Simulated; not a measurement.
# Te2Mo: a Te vacancy, part 2 of 4

Aim: put a Te vacancy into a supercell of Te2Mo (P-6m2 host), relax it, and see where its spin, its levels and any extra charge sit.

DFT PBE, scalar-relativistic, plane waves, PAW. Earlier steps stand in the parts before.

### 4 The neutral defect

Contents of input.yaml:

```yaml
crystal:
  lattice:
    - [7.120464, 12.333008, 0.0]
    - [14.24093, 0.0, 0.0]
    - [1.780116, 3.083252, -17.524058]
  atoms:
    - { symbol: Te, position: [0.1324344491, 0.4173799246, 0.1019620936], spin: 0.2 }
    - { symbol: Te, position: [0.1323536588, 0.1749763194, 0.1019222326], spin: 0.2 }
    - { symbol: Te, position: [0.3905705522, 0.9167647814, 0.1046459469] }
    - { symbol: Te, position: [0.6428793088, 0.9129940291, 0.1026259925] }
    - { symbol: Te, position: [0.8904613862, 0.9166772707, 0.1046490824] }
    - { symbol: Te, position: [0.1395685435, 0.9184450021, 0.1050154802] }
    - { symbol: Te, position: [0.6494411256, 0.6579041162, 0.1019102703], spin: 0.2 }
    - { symbol: Te, position: [0.8918808051, 0.6578974742, 0.1019346317], spin: 0.2 }
    - { symbol: Te, position: [0.1396124506, 0.665906792, 0.1050042868] }
    - { symbol: Te, position: [0.3906044034, 0.4166435799, 0.1046209921] }
    - { symbol: Te, position: [0.649382059, 0.4173557948, 0.1019168538], spin: 0.2 }
    - { symbol: Te, position: [0.3873416736, 0.1685589093, 0.1026223503] }
    - { symbol: Te, position: [0.6428993321, 0.168514531, 0.1025932918] }
    - { symbol: Te, position: [0.8918320929, 0.1748379624, 0.101950957], spin: 0.2 }
    - { symbol: Te, position: [0.3921297186, 0.6658979253, 0.1050099872] }
    - { symbol: Te, position: [0.692829775, 0.4191622369, 0.8962108288] }
    - { symbol: Te, position: [0.9448446069, 0.4167098515, 0.887501696], spin: 0.2 }
    - { symbol: Te, position: [0.9450827897, 0.166870082, 0.896217864] }
    - { symbol: Te, position: [0.1919461459, 0.9167399429, 0.8989565718] }
    - { symbol: Te, position: [0.4416408242, 0.9162882287, 0.8984337956] }
    - { symbol: Te, position: [0.6924563157, 0.9160303869, 0.898234609] }
    - { symbol: Te, position: [0.9429729298, 0.9162357262, 0.8984040187] }
    - { symbol: Te, position: [0.4419317751, 0.6667893254, 0.8989493009] }
    - { symbol: Te, position: [0.6928541127, 0.6640720777, 0.8962065167] }
    - { symbol: Te, position: [0.945161135, 0.6640329444, 0.8961718929] }
    - { symbol: Te, position: [0.1900755284, 0.4191952673, 0.896175133] }
    - { symbol: Te, position: [0.4416501941, 0.417610078, 0.8984332976] }
    - { symbol: Te, position: [0.1899090375, 0.1669935855, 0.8962583161] }
    - { symbol: Te, position: [0.4414482024, 0.1670390898, 0.8982489762] }
    - { symbol: Te, position: [0.6924796221, 0.1670080285, 0.8982697006] }
    - { symbol: Te, position: [0.1919962642, 0.6667572415, 0.8989473681] }
    - { symbol: Mo, position: [0.501048754, 0.4996935736, 0.001255994] }
    - { symbol: Mo, position: [0.7617516505, 0.4947659547, -0.0045004166], spin: 0.2 }
    - { symbol: Mo, position: [0.7526518777, 0.2523379002, -0.0011474853] }
    - { symbol: Mo, position: [-0.0006850669, 0.0013457079, 0.0012797755] }
    - { symbol: Mo, position: [0.2487178502, 0.0014400552, 0.0012825643] }
    - { symbol: Mo, position: [0.4992322838, -0.0004761215, 0.0010779622] }
    - { symbol: Mo, position: [0.7508248888, -0.0005384631, 0.0010728739] }
    - { symbol: Mo, position: [0.2493893543, 0.7501058098, 0.0025645685] }
    - { symbol: Mo, position: [0.5010703178, 0.7491057604, 0.0012657028] }
    - { symbol: Mo, position: [0.7526897375, 0.7453893257, -0.0011690481] }
    - { symbol: Mo, position: [-0.0040559315, 0.4947304038, -0.0044934187], spin: 0.2 }
    - { symbol: Mo, position: [0.2487699766, 0.4996978853, 0.0012633477] }
    - { symbol: Mo, position: [-0.0042579289, 0.2607169963, -0.0044618724], spin: 0.2 }
    - { symbol: Mo, position: [0.2456851116, 0.252417949, -0.001147971] }
    - { symbol: Mo, position: [0.4992351222, 0.2510794851, 0.0010674527] }
    - { symbol: Mo, position: [-0.0006686624, 0.7490789683, 0.0012470801] }
magnetization:
  spin_polarized: true
basis:
  ecutwfc: 420
  fft_grid_basis: typed
kpoints:
  mp_grid: { grid: [1, 1, 1] }
hamiltonian:
  xc: pbe
  pseudopotentials: { kind: paw }
scf:
  occupations: { method: gaussian, width: 0.05 }
output:
  forces: true
  stress: false
  eigenvalues: true
  bader: true
  write_density: true
  volumetric_format: npy
  populations: true
```

On the command line:

```
$ dft run input.yaml --threads 8 --pin off --max-ram 16384MiB --backend cpu --events-out ev --progress --plain --runs-dir out
```

The log of the run:

```text
Warning: RAYON_NUM_THREADS=8 ignored (pool sized by the plan → 8); use --threads N
Engine: dft, aarch64-unknown-linux-gnu
Pseudopotentials: kind: paw
Pseudopotential: Te, paw, valence charge 16, recommended cutoff 420 eV (normal), Te.paw
Pseudopotential: Mo, paw, valence charge 14, recommended cutoff 420 eV (normal), Mo.paw
Functional definition: PBE
  parameter kappa = 0.804
  parameter beta = 0.06672455060314922
  exchange = pbe_x(kappa = kappa, mu = beta*pi^2/3)
  correlation = pbe_c(beta = beta)
Crystal: 47 atoms, lattice volume = 3077.812 Å³
Basis set: ecut = 420 eV, 60145 PW (Γ), exchange–correlation on 192×192×240 points (8 copies of the dense FFT grid, shifted against one another)
Bands: 434, of which v1, the nominal top of the filled ones, is band 360 counted from 1 (359 counted from 0)
Symmetry: 1 space group operations
Space group: P1 (ITA 1), of the structure as read, at distance tolerance 1.5e-4 Å
Magnetic group: BNS 1.1 (UNI 1), of the structure as read, at distance tolerance 1.5e-4 Å
k-points: 1
Non-local potential: Te, projectors of the file, l = 0: 2, l = 1: 2, l = 2: 2, l = 3: 2
Non-local potential: Mo, projectors of the file, l = 0: 3, l = 1: 2, l = 2: 2, l = 3: 1
PAW form: soft (Blöchl's): semilocal exchange-correlation on the pseudo side does not see the compensation charge
PAW one-centre angular grid: Te, 590 points (default); XC on 64 Gauss nodes
PAW one-centre angular grid: Mo, 590 points (default); XC on 64 Gauss nodes
Initial density: superposition of atomic densities (neutral atoms: chi_scale 0, normalization atom)
Starting moments: Σ|m| = 2 μB on 10 of 47 sites
Initial wavefunctions: pseudopotential atomic-orbital guess
Functional: x = pbe(κ = 0.804, μ = 0.2195149727645171), c = pbe(β = 0.06672455060314922)
SCF iter   1: F=—  HF=-295695.933986 eV  |F-HF|=—  |Δ(HF+E_count)|=         —  Δρ=1.54e-2 (↑1.54e-2 ↓1.51e-2)  dr2=3.98e1  dr2_m=4.45e-2  M=0.000 μB ∫|m|=0.277 μB  β_m=0.30  ethr=3.10e-3  ⟨swp⟩=8.0  Hψ=3600  notcnv=0  defer=13
Mixer restart at iter 1: flushing history
preconditioner: auto → Resta (q_TF=auto, 2.142 Å⁻¹)  ε∞=3.4  [insulator: Δε(μ)=0.984 eV  Ē_g=7.282 eV  σ=0.050 eV  W_gap=1.00  n_scr=500 (ndim 8)  ℏωp=11.2 eV  f_vac=0.576  D(μ)=0.00/eV (n_scr^D=0)  ε∞_Penn≈3.4  vacuum switching on, ρ_ref=3.8e-3 e/Å³]
spin=Collinear: Resta preconditioning applied to the charge; magnetization (m = ρ↑ − ρ↓) channel mixes plain (no charge-response kernel on spin).
SCF iter   2: F=—  HF=-295688.953937 eV  |F-HF|=—  |Δ(HF+E_count)|=    6.98e0  Δρ=7.61e-3 (↑7.61e-3 ↓7.28e-3)  dr2=1.37e1  dr2_m=2.25e-2  M=0.000 μB ∫|m|=0.222 μB  β_m=0.37  ethr=3.10e-3  ⟨swp⟩=2.5  Hψ=1221  notcnv=0  defer=126
[... 15 lines left out ...]
SCF iter  18: F=—  HF=-295685.997321 eV  |F-HF|=—  |Δ(HF+E_count)|=   5.30e-8  Δρ=6.32e-7 (↑4.05e-7 ↓6.32e-7)  dr2=8.96e-8  dr2_m=1.35e-9  M=0.000 μB ∫|m|=0.000 μB  β_m=0.44  ethr=1.39e-11  ⟨swp⟩=14.0  Hψ=4757  notcnv=0
SCF iter  19: F=—  HF=-295685.997321 eV  |F-HF|=—  |Δ(HF+E_count)|=   8.50e-9  Δρ=4.22e-7 (↑4.22e-7 ↓3.59e-7)  dr2=4.49e-8  dr2_m=7.36e-10  M=0.000 μB ∫|m|=0.000 μB  β_m=0.38  ethr=1.24e-11  ⟨swp⟩=3.5  Hψ=1746  notcnv=0
SCF iter  20: F=-295685.997321 eV  HF=-295685.997321 eV  |F-HF|=7.45e-9  |Δ(HF+E_count)|=  8.15e-10  Δρ=2.35e-7 (↑2.15e-7 ↓2.35e-7)  dr2=1.12e-8  dr2_m=4.90e-10  M=0.000 μB ∫|m|=0.000 μB  ethr=6.24e-12  ⟨swp⟩=3.0  Hψ=1758  notcnv=0
SCF 1 converged in 20 iterations: F = -295685.997321 eV  dr2 = 1.12e-8
iteration 20: the least curvature of the free energy that was read at this close is 0.313 (0.400 in the run's own bands): not negative
WARN: the starting moments were not kept: the SCF closed with an absolute magnetisation of 2.8e-4 μB, where they sum to 2 μB in size (10 sites). That is at most 0.1 of that sum. Measured as dr2_m measures the in/out step, that magnetisation stands 1.0e-9 eV from none, at or under the dr2_threshold of 1.0e-7 eV: it is no larger than a step whose dr2_m would equal this threshold. The system may hold no moment; this SCF shows only that its start led to no more than that. To try another start: raise the starting moments (crystal.atoms[].spin, magnetization.per_species, magnetization.initial_magnetization, or on a non-collinear deck that types none of these the spinor_matrix: blocks that start its atoms; where the total moment is fixed, keep their sum and leave initial_magnetization as it is; typed ones take the place of any that the run laid by itself, positive ones on a crystal's lanthanoids without a Hubbard term where scf.initial_density.shell_occupations: [] is typed) or, if the notice of its spin-set hold's release reads "site moments contracting" or "site moments show no strong build", lengthen the hold (scf.mixing.spin_hold: { on: { confirm: 4 } }). Each may lead to a state that holds a moment. A second SCF, from the converged charge density, with the starting moments and any scf.initial_density.shell_occupations laid on it anew, would have followed, and was not run: the deck does not ask for one (magnetization.retry_lost_moments is false, the default). To let it run, set magnetization.retry_lost_moments: true and run the deck again, where that key's refused combinations let it; where memory then withholds it, that run's warning says so.
SCF converged after 20 iterations
Magnetization: 0.0000 μB (360.0000 up, 360.0000 down)
Absolute magnetization: 0.0003 μB (∫|ρ↑−ρ↓|, with the PAW one-centre terms)
Spin contamination: 0.0000 ħ² per cell (⟨S²⟩ above its minimum at these occupations)
Per-site moments (μB) at R_I (Å): [(7.215825161892276e-7, 1.1228083502451123), (7.07904520918697e-7, 1.122793362664422), (-8.023321907718315e-8, 1.1267797068758254), (-4.144461652663618e-7, 1.130680731897161), (-7.086617343719304e-8, 1.1268257933964112), (-1.4411616648471917e-7, 1.1300910855948816), (7.082884648069628e-7, 1.1226701436515014), (7.1769389425433e-7, 1.1227992704935574), (-1.640157998468275e-7, 1.1301971615069482), (-6.459465327745679e-8, 1.1268444824319788), (7.244810614006174e-7, 1.1228036482020995), (-4.145503341943844e-7, 1.130681277549749), (-4.1754146394117714e-7, 1.13063365920458), (7.087406454042815e-7, 1.1227231500574089), (-1.5786764526471453e-7, 1.1302262640890557), (8.405468548552464e-7, 1.1225909748788114), (-8.889574780071594e-7, 1.1134129475873473), (8.269655819212727e-7, 1.1227220981538832), (-1.3643150392808144e-7, 1.126666747821825), (-6.288914565664831e-8, 1.126020200710801), (-3.804494759838084e-7, 1.130856395212692), (-4.8489870213514776e-8, 1.1261098416607411), (-1.530952405411175e-7, 1.1265759281883567), (8.260060968219147e-7, 1.122447637898112), (8.3540889057107e-7, 1.1226168609519966), (8.387438196288961e-7, 1.1226086775131043), (-4.3422677512638565e-8, 1.1261349930546467), (8.235616904337982e-7, 1.1225410582216995), (-3.8172967028404857e-7, 1.1308345383812621), (-3.8532493521131986e-7, 1.1308008982021627), (-1.5787826559308433e-7, 1.1266701117124485), (-7.486981333622255e-6, 1.1267646209369329), (7.631950555027848e-6, 1.113582430756521), (-1.6882644755914656e-5, 1.1227231500574089), (-7.450349781964967e-6, 1.126666747821825), (-7.308151548948552e-6, 1.126694272522761), (1.4022857944365949e-5, 1.126020200710801), (1.3996778578904545e-5, 1.1261098416607411), (2.134055140579337e-5, 1.1311798473395556), (-7.014914463324731e-6, 1.1265759281883567), (-1.7074181460645737e-5, 1.1226701436515014), (7.529715015938497e-6, 1.1137185452556826), (-7.205367216558449e-6, 1.1266701117124485), (7.947811781058776e-6, 1.1134129475873473), (-1.7009924600484957e-5, 1.122793362664422), (1.393833139922885e-5, 1.1261349930546467), (-7.136907521371422e-6, 1.126712239032999)]
Free energy (F): -295685.997321 eV
Harris-Foulkes:  -295685.997321 eV  (|F-HF|=7.45e-9)
Internal energy: -295685.997321 eV  (E = F + TS)
E sigma→0 (E₀):  -295685.997321 eV
Fermi energy:    2.031028 eV
--- Per-component energies (eV) ---
  E_band       = -16562.449396
  E_kinetic    = 12648.905481
  E_local      = -419137.391370  (includes V_loc(G=0)·N_el)
  E_nonlocal   = -7312.574331
  E_hartree    = 209110.444197
  E_xc         = -6780.258023
  E_vxc        = -6881.129725  (∫ρ·V_xc dr)
  E_paw        = -195767.089686  (= ΣΔE_a)
  E_vpaw       = -14101.120394  (= ΣTr[D̂ρ^β])
  E_aug_tail   = -0.005117  (compensation charges beyond the density's cutoff)
  E_ewald      = 111551.971527
  E_smearing   = -0.000000  (= −TS)
  E_closure    = 0.000000  (closes the sum)
  Σ components = -295685.997321   (vs F -295685.997321, Δ=0.00e0)
--- Forces (eV/Å), atoms counted from 1 ---
  atom   1  Te     0.00398938     0.00171994     0.02026373
  atom   2  Te    -0.00483453    -0.00040053     0.01498991
  atom   3  Te    -0.00654110    -0.00478954     0.00785483
  atom   4  Te     0.00140171     0.00057648     0.01150614
  atom   5  Te     0.00257919     0.00654153     0.00816251
  atom   6  Te    -0.00023709     0.00170932     0.02097025
  atom   7  Te    -0.00287658    -0.00546352     0.01456738
  atom   8  Te     0.00069459     0.00343948     0.01933975
  atom   9  Te    -0.00051370    -0.00069138     0.02384747
  atom  10  Te     0.00568675    -0.00422955     0.00611288
  atom  11  Te     0.00192707    -0.00204761     0.01688652
  atom  12  Te     0.00103249     0.00233804     0.00947491
  atom  13  Te    -0.00027536    -0.00072592     0.00677259
  atom  14  Te    -0.00063929     0.00240249     0.01707149
  atom  15  Te     0.00020817     0.00089842     0.02319520
  atom  16  Te     0.00674953     0.00413180     0.00650221
  atom  17  Te     0.00309082    -0.00156456     0.01714832
  atom  18  Te     0.00889404     0.00541737     0.00488538
  atom  19  Te    -0.00018024     0.00083803    -0.00221085
  atom  20  Te    -0.00420810    -0.00548162     0.00515982
  atom  21  Te     0.00213196     0.00017572    -0.00684090
  atom  22  Te     0.00192560     0.00541468     0.00391467
  atom  23  Te    -0.00304465    -0.00010110    -0.00188383
  atom  24  Te    -0.00635692     0.00268502     0.00853892
  atom  25  Te    -0.00634762     0.00228244     0.00346212
  atom  26  Te    -0.00227998    -0.00887128     0.00291272
  atom  27  Te     0.00426293    -0.00122071     0.00747768
  atom  28  Te    -0.00207375    -0.00553732     0.00888217
  atom  29  Te     0.00129539     0.00311992    -0.00472684
  atom  30  Te    -0.00128769    -0.00162529    -0.00304178
  atom  31  Te     0.00067559    -0.00021491    -0.00248816
  atom  32  Mo    -0.01736283     0.01833624    -0.02601687
  atom  33  Mo    -0.00302054     0.04886114    -0.02382862
  atom  34  Mo     0.01047922     0.00228742    -0.00965627
  atom  35  Mo     0.00783077    -0.02692562    -0.02279019
  atom  36  Mo     0.02351352     0.00863091    -0.02412133
  atom  37  Mo    -0.00825832    -0.00456663    -0.00036257
  atom  38  Mo     0.00103628     0.00963381     0.00041469
  atom  39  Mo    -0.00229678     0.00002764    -0.01594747
  atom  40  Mo     0.01857820     0.01843225    -0.02742917
  atom  41  Mo    -0.00930081     0.00496445    -0.00976348
  atom  42  Mo    -0.04034439    -0.02881143    -0.02081058
  atom  43  Mo    -0.02649006     0.00651018    -0.02721507
  atom  44  Mo     0.03742058    -0.01758752    -0.02309554
  atom  45  Mo     0.00019925    -0.01350828    -0.01020728
  atom  46  Mo     0.00918404    -0.00568051    -0.00067399
  atom  47  Mo    -0.00601743    -0.02132980    -0.02719631
  max |Σ_I F_I| component: 7.18e-6 eV/Å
--- Band table (eV) ---
[... 2 lines left out ...]
--- Löwdin populations: 47 sites ---
  site symbol       q [e]    m [muB]
     0     Te     15.8967     0.0000
     1     Te     15.8968     0.0000
     2     Te     15.8998    -0.0000
     3     Te     15.8924    -0.0000
     4     Te     15.8997    -0.0000
     5     Te     15.8885    -0.0000
     6     Te     15.8966     0.0000
     7     Te     15.8967     0.0000
     8     Te     15.8887    -0.0000
     9     Te     15.8997    -0.0000
    10     Te     15.8968     0.0000
    11     Te     15.8923    -0.0000
    12     Te     15.8923    -0.0000
    13     Te     15.8967     0.0000
    14     Te     15.8887    -0.0000
    15     Te     15.8687     0.0000
    16     Te     15.8891    -0.0000
    17     Te     15.8686     0.0000
    18     Te     15.8897    -0.0000
    19     Te     15.8854    -0.0000
    20     Te     15.9022    -0.0000
    21     Te     15.8855    -0.0000
    22     Te     15.8898    -0.0000
    23     Te     15.8685     0.0000
    24     Te     15.8687     0.0000
    25     Te     15.8686     0.0000
    26     Te     15.8854    -0.0000
    27     Te     15.8685     0.0000
    28     Te     15.9021    -0.0000
    29     Te     15.9021    -0.0000
    30     Te     15.8898    -0.0000
    31     Mo     14.0297    -0.0000
    32     Mo     13.9934     0.0000
    33     Mo     14.0393    -0.0000
    34     Mo     14.0297    -0.0000
    35     Mo     14.0296    -0.0000
    36     Mo     14.0265     0.0000
    37     Mo     14.0265     0.0000
    38     Mo     14.0267     0.0000
    39     Mo     14.0297    -0.0000
    40     Mo     14.0393    -0.0000
    41     Mo     13.9932     0.0000
    42     Mo     14.0297    -0.0000
    43     Mo     13.9934     0.0000
    44     Mo     14.0393    -0.0000
    45     Mo     14.0265     0.0000
    46     Mo     14.0297    -0.0000
  spilling = 0.004254 (of n_electrons = 720.000000)
--- Bader charges: 47 sites ---
  site symbol  charge [e]  shift [e]    m [muB]
     0     Te     -0.3219     0.0002     0.0000
     1     Te     -0.3220     0.0002     0.0000
     2     Te     -0.3132     0.0003     0.0000
     3     Te     -0.3082     0.0002     0.0000
     4     Te     -0.3132     0.0003     0.0000
     5     Te     -0.3070     0.0003     0.0000
     6     Te     -0.3219     0.0002     0.0000
     7     Te     -0.3219     0.0002     0.0000
     8     Te     -0.3070     0.0003     0.0000
     9     Te     -0.3132     0.0003     0.0000
    10     Te     -0.3219     0.0002     0.0000
    11     Te     -0.3082     0.0002     0.0000
    12     Te     -0.3082     0.0002     0.0000
    13     Te     -0.3219     0.0002     0.0000
    14     Te     -0.3071     0.0003     0.0000
    15     Te     -0.2832     0.0003     0.0000
    16     Te     -0.3379     0.0004     0.0000
    17     Te     -0.2831     0.0003     0.0000
    18     Te     -0.3061     0.0003     0.0000
    19     Te     -0.3052     0.0003     0.0000
    20     Te     -0.3180     0.0003     0.0000
    21     Te     -0.3052     0.0003     0.0000
    22     Te     -0.3062     0.0003     0.0000
    23     Te     -0.2831     0.0003     0.0000
    24     Te     -0.2832     0.0003     0.0000
    25     Te     -0.2832     0.0003     0.0000
    26     Te     -0.3052     0.0003     0.0000
    27     Te     -0.2831     0.0003     0.0000
    28     Te     -0.3179     0.0003     0.0000
    29     Te     -0.3179     0.0003     0.0000
    30     Te     -0.3062     0.0003     0.0000
    31     Mo      0.6124     0.0005     0.0000
    32     Mo      0.5347     0.0005     0.0000
    33     Mo      0.5993     0.0005     0.0000
    34     Mo      0.6124     0.0005     0.0000
    35     Mo      0.6124     0.0005     0.0000
    36     Mo      0.6177     0.0005     0.0000
    37     Mo      0.6177     0.0005     0.0000
    38     Mo      0.6117     0.0005     0.0000
    39     Mo      0.6124     0.0005     0.0000
    40     Mo      0.5993     0.0005     0.0000
    41     Mo      0.5349     0.0005     0.0000
    42     Mo      0.6124     0.0005     0.0000
    43     Mo      0.5346     0.0005     0.0000
    44     Mo      0.5993     0.0005     0.0000
    45     Mo      0.6177     0.0005     0.0000
    46     Mo      0.6123     0.0005     0.0000
  estimated error of the sums over rays = 6.7e-4 e
```

Wall time 25 min (8 threads of Arm Neoverse V1, shared host); peak memory 6.6 GiB.

Density of the defect cell less that of the perfect one in a lattice plane of the grid's cell (edges 14.24 and 14.24 Å, at 0.102 of the third edge), which holds Te.

Ten even steps from '0' (-10.59 e/Å³) to '9' (2.74 e/Å³):
```
778887777777777777777777
777777777777777887777777
777777777777777788777777
777777777777777777777777
777777777777777777777777
777777777787777577777577
777877777788777798778987
777777777777777788777888
777777777777777777777777
777777777777777777777777
788777777777777798776167
778957777777777598777107
777877777777777778777777
777777777777777777777777
788877777777777777778877
789977778877777887777997
778757777877777788777578
777777777777777777777777
777777777777777777777777
777777777777777777777777
```
Columns run along the first of these edges and rows up along the second, over one cell in 24 and 20 even steps from the bottom left corner. Atoms in the plane (fractional): Te at (0.13, 0.42), Te at (0.13, 0.17), Te at (0.39, 0.92), Te at (0.64, 0.91), Te at (0.89, 0.92), Te at (0.14, 0.92), Te at (0.65, 0.66), Te at (0.89, 0.66), Te at (0.14, 0.67), Te at (0.39, 0.42), Te at (0.65, 0.42), Te at (0.39, 0.17), Te at (0.64, 0.17), Te at (0.89, 0.17), Te at (0.39, 0.67).

(Continued in part 3 of 4.)
